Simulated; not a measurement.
Molecular dynamics of Cs8Pd4F23, charge +1

The input (input.yaml):

```yaml
accuracy: low
crystal:
  lattice:
    - [9.09, 0.0, 0.0]
    - [0.0, 9.09, 0.0]
    - [0.0, 0.0, 9.09]
  atoms:
    - { symbol: Cs, position: [0.19560852, 0.24058426, 0.26893819] }
    - { symbol: Cs, position: [0.74643071, 0.75279791, 0.78760702] }
    - { symbol: Pd, position: [0.06740001, 0.00240837, -0.06632819] }
    - { symbol: F, position: [0.08975542, 0.46711984, 0.47345001] }
    - { symbol: F, position: [0.51247029, 0.22355202, 0.46354499] }
    - { symbol: F, position: [0.50446408, 0.80788201, 0.51154944] }
    - { symbol: F, position: [0.55013145, 0.53152861, 0.25518878] }
    - { symbol: F, position: [0.47019674, 0.44039623, 0.8296906] }
    - { symbol: Cs, position: [0.79907568, 0.7899432, 0.23513113] }
    - { symbol: Cs, position: [0.30287438, 0.25417131, 0.64166013] }
    - { symbol: Pd, position: [0.50070335, 0.48029891, 0.05760036] }
    - { symbol: F, position: [0.73323808, -0.00807481, 0.50562708] }
    - { symbol: F, position: [-0.01688252, 0.71895732, 0.57077319] }
    - { symbol: F, position: [0.30738384, -0.00470456, 0.40566737] }
    - { symbol: F, position: [-0.18211978, 0.33269592, 0.57110709] }
    - { symbol: F, position: [0.08323156, -0.06973498, 0.15302391] }
    - { symbol: F, position: [-0.02257438, 0.05411033, 0.74759646] }
    - { symbol: Cs, position: [0.68437889, 0.24220728, 0.84800627] }
    - { symbol: Cs, position: [0.2447081, 0.71757828, 0.26546429] }
    - { symbol: Pd, position: [0.51727421, 0.01232134, 0.45003889] }
    - { symbol: F, position: [0.70773994, 0.51067523, -0.00264411] }
    - { symbol: F, position: [0.08828424, 0.20764821, -0.01909033] }
    - { symbol: F, position: [0.27573196, 0.44773666, 0.07024917] }
    - { symbol: F, position: [0.01196263, 0.79824934, -0.10677602] }
    - { symbol: F, position: [0.03386843, 0.42068665, 0.73015144] }
    - { symbol: F, position: [-0.26536398, 0.59885573, 0.48694684] }
    - { symbol: Cs, position: [0.26718546, 0.70337259, 0.70247341] }
    - { symbol: Cs, position: [0.7923882, 0.29205844, 0.20857946] }
    - { symbol: Pd, position: [-0.09408321, 0.52309295, 0.60117223] }
    - { symbol: F, position: [0.26407727, -0.01768832, -0.13767854] }
    - { symbol: F, position: [0.45888564, 0.68927298, 0.01630554] }
    - { symbol: F, position: [0.86951255, 0.04393365, 0.03915046] }
    - { symbol: F, position: [0.51172014, 0.27220645, 0.08169741] }
    - { symbol: F, position: [0.52810482, 0.01683245, 0.67223992] }
    - { symbol: F, position: [0.51654018, -0.03267029, 0.23905387] }
total_charge: 1
basis:
  ecutwfc: 420.0
kpoints:
  mp_grid: { grid: [1, 1, 1] }
hamiltonian:
  xc: pbe
scf:
  occupations: { method: fermi_dirac, width: 0.05 }
  lower_state_search: "off"
md:
  timestep: 2
  n_steps: 270
  ensemble: nvt_nose_hoover
  temperature: 1950.0
  initial_velocities: maxwell_boltzmann
  seed: 772492
  nose_hoover: { tau: 50.0, chain_length: 3 }
```

Command:

```bash
$ dft run input.yaml --threads 2 --pin off --max-ram 5120MiB --backend cpu --events-out ev --progress --plain --runs-dir out
```

It goes on from the last frame of an earlier run, with new velocities.

Output, in part (step lines):

```
md step     0: t =     0.00 fs  T =  1950.0 K  F+E_penalty+E_count = -91855.91147802 eV  E_kin = 8.569938 eV  conserved = -91847.34154009 eV  (24 SCF iters)
md step     1: t =     2.00 fs  T =  1945.9 K  F+E_penalty+E_count = -91855.89337296 eV  E_kin = 8.551748 eV  conserved = -91847.34163256 eV  (17 SCF iters)
md step     2: t =     4.00 fs  T =  1919.0 K  F+E_penalty+E_count = -91855.77464525 eV  E_kin = 8.433665 eV  conserved = -91847.34109214 eV  (17 SCF iters)
md step     3: t =     6.00 fs  T =  1872.0 K  F+E_penalty+E_count = -91855.56626688 eV  E_kin = 8.227157 eV  conserved = -91847.33978117 eV  (17 SCF iters)
md step     4: t =     8.00 fs  T =  1810.4 K  F+E_penalty+E_count = -91855.29162717 eV  E_kin = 7.956334 eV  conserved = -91847.33756931 eV  (17 SCF iters)
md step     5: t =    10.00 fs  T =  1742.7 K  F+E_penalty+E_count = -91854.98797253 eV  E_kin = 7.659104 eV  conserved = -91847.33450328 eV  (12 SCF iters)
md step     6: t =    12.00 fs  T =  1680.4 K  F+E_penalty+E_count = -91854.70473463 eV  E_kin = 7.385056 eV  conserved = -91847.33113269 eV  (10 SCF iters)
md step     7: t =    14.00 fs  T =  1635.1 K  F+E_penalty+E_count = -91854.49444179 eV  E_kin = 7.186156 eV  conserved = -91847.32864706 eV  (10 SCF iters)
[... lines left out ...]
```

The steps, from the saved trajectory:

```
time (fs)  T (K)  potential energy less start (eV)  conserved less start (meV/atom)
        0   1950                             0.000                             0.00
       18   1622                             1.501                             0.31
       36   1660                             1.661                             0.22
       54   1791                             1.804                             0.21
       72   2095                             1.634                             0.24
       90   2439                             1.088                             0.15
      108   2199                             2.386                             0.38
      126   2113                             2.616                             0.28
      144   1901                             3.330                             0.37
      162   1807                             3.616                             0.39
      180   1851                             3.423                             0.26
      198   1954                             3.076                             0.22
      216   2329                             1.525                            -0.10
      234   2021                             2.621                             0.28
      252   2144                             1.668                             0.13
      270   1955                             1.822                             0.26
      288   1944                             1.060                             0.08
      306   1374                             2.661                             0.34
      324   1696                             0.615                             0.06
      342   1603                             0.343                             0.25
      360   1609                            -0.501                             0.07
      378   1337                            -0.286                             0.05
      396   1217                            -0.434                            -0.06
      414   1346                            -1.209                            -0.07
      432   1386                            -1.103                            -0.01
      450   1503                            -0.683                             0.10
      468   1989                            -1.471                             0.08
      486   2293                            -2.106                             0.08
      504   2002                            -0.775                             0.16
      522   1952                            -0.610                             0.01
      540   1704                             0.495                             0.21
```

All steps were run. The conserved energy stayed within 0.59 meV per atom of its start (net change 0.21 meV per atom), so the integration is sound. The mean temperature of the second half is 14 % below the set value. A run of 0.54 ps of so small a system gives no equilibrium averages. Limits of this set-up: coarse k mesh, no spin, though dangling bonds at a vacancy may carry it, a small cell, in which the defect meets its images, a typed lattice constant that wasn't relaxed here, low accuracy level, charged cell in a uniform background, uncorrected.

Mean squared displacements from the first frame to the last, about the centre of mass: Cs 0.79 Å², Pd 1.00 Å², F 1.38 Å².

Last frame:

```xyz
35
Lattice="9.0900 0.0000 0.0000 0.0000 9.0900 0.0000 0.0000 0.0000 9.0900" Properties=species:S:1:pos:R:3
Cs 2.358 1.878 2.227
Cs 7.103 6.980 6.619
Pd 0.121 -0.166 0.126
F 0.581 3.494 3.077
F 4.717 1.756 4.858
F 4.640 6.963 4.501
F 4.653 4.961 1.595
F 4.427 4.630 6.721
Cs 6.359 7.207 2.075
Cs 2.235 1.960 6.641
Pd 4.616 4.772 -0.412
F 6.532 -0.112 3.891
F 0.831 6.149 4.865
F 2.948 -0.362 5.074
F -0.750 2.963 5.125
F 0.338 -0.196 1.938
F -0.138 -0.169 7.128
Cs 6.597 2.707 6.884
Cs 2.031 6.453 2.456
Pd 4.816 -0.209 4.699
F 6.648 4.794 -0.140
F 0.466 1.724 -0.006
F 2.592 4.671 -0.586
F -0.496 7.168 0.700
F 2.180 3.976 4.407
F -1.518 5.216 4.465
Cs 2.619 7.250 7.181
Cs 6.402 2.250 2.398
Pd 0.195 4.532 4.755
F 2.164 -0.200 0.245
F 4.596 6.796 -0.263
F 7.376 0.134 -0.053
F 4.621 2.861 -0.335
F 5.031 -0.343 6.537
F 4.011 -0.070 3.143
```

The run took 23 min on 2 threads of Intel(R) Xeon(R) Platinum 8259CL CPU @ 2.50GHz (Skylake/Cascade Lake) (shared host), peak memory 0.96 GiB.
